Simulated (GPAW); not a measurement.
Here is a GPAW 26.7.0 calculation.

run.py

```python
from ase import Atoms
from ase.dft.bandgap import bandgap
from ase.io import write
from ase.units import GPa
from gpaw import GPAW, PW, setup_paths

setup_paths.insert(0, '.')

atoms = Atoms(['Pb', 'Pb', 'Te', 'S'],
              cell=[[2.2219760738, 1.2828584843, 7.2598916063],
                    [-2.2219760738, 1.2828584843, 7.2598916063],
                    [0.0, -2.5657169687, 7.2598916063]],
              scaled_positions=[[0.258288, 0.258288, 0.258288],
                                [0.741712, 0.741712, 0.741712],
                                [0.5, 0.5, 0.5],
                                [0.0, 0.0, 0.0]],
              pbc=True)

calc = GPAW(mode=PW(600),
            xc='PBEsol',
            kpts={'size': (5, 5, 5), 'gamma': True},
            occupations={'name': 'fermi-dirac', 'width': 0.05},
            nbands=33,
            convergence={'density': 1e-05, 'energy': 1e-05},
            maxiter=150,
            txt='gpaw.txt')
atoms.calc = calc
energy = atoms.get_potential_energy()
forces = atoms.get_forces()
stress = atoms.get_stress()
calc.write('gs.gpw')
write('result.traj', atoms)
print(f'Energy: {energy:.6f} eV')
print('Forces (eV/A):')
print(forces.round(4))
print('Stress (GPa):', (stress / GPa).round(3))
print('Fermi level:', round(calc.get_fermi_level(), 4), 'eV')
print(f'Gap: {bandgap(calc)[0]:.4f} eV, direct: {bandgap(calc, direct=True)[0]:.4f} eV')

path = atoms.cell.bandpath('GLB1,BZGX,QFP1Z,LP', npoints=80, eps=1e-4)
bs_calc = calc.fixed_density(kpts=path, symmetry='off', nbands=55,
                             convergence={'bands': 'CBM+6.0', 'eigenstates': 1e-6}, txt='bands.txt')
bs = bs_calc.band_structure()
bs.write('bs.json')
print(f'Gap on the path: {bandgap(bs_calc)[0]:.4f} eV')
```

Potentials or basis: PAW data sets generated in the run's folder for this functional, pw.

The run is started by

```console
$ gpaw-setup -f PBEsol Pb S Te
$ OMP_NUM_THREADS=1 python run.py
```

(1) Predict the pressure.

(2) Estimate the band gap on the k mesh.

(3) Predict the band gap along the path.

## Answers

(1) -2.8 GPa.

(2) 0.63 eV, direct.

(3) 0.52 eV, indirect (least direct gap 0.55 eV).

Caveat: spin-orbit coupling is left out, which as a rule narrows the gap of such compounds by several tenths of an eV; the mesh misses the band edges, which the band path finds closer together; the program warned that so skewed a cell can give wrong results.

Cost: the PBEsol band structure behind this (4 atoms in its input) took 9.1 min on one thread of Intel Xeon Platinum 8488C (Sapphire Rapids). The host was shared with other jobs, which can slow a run.
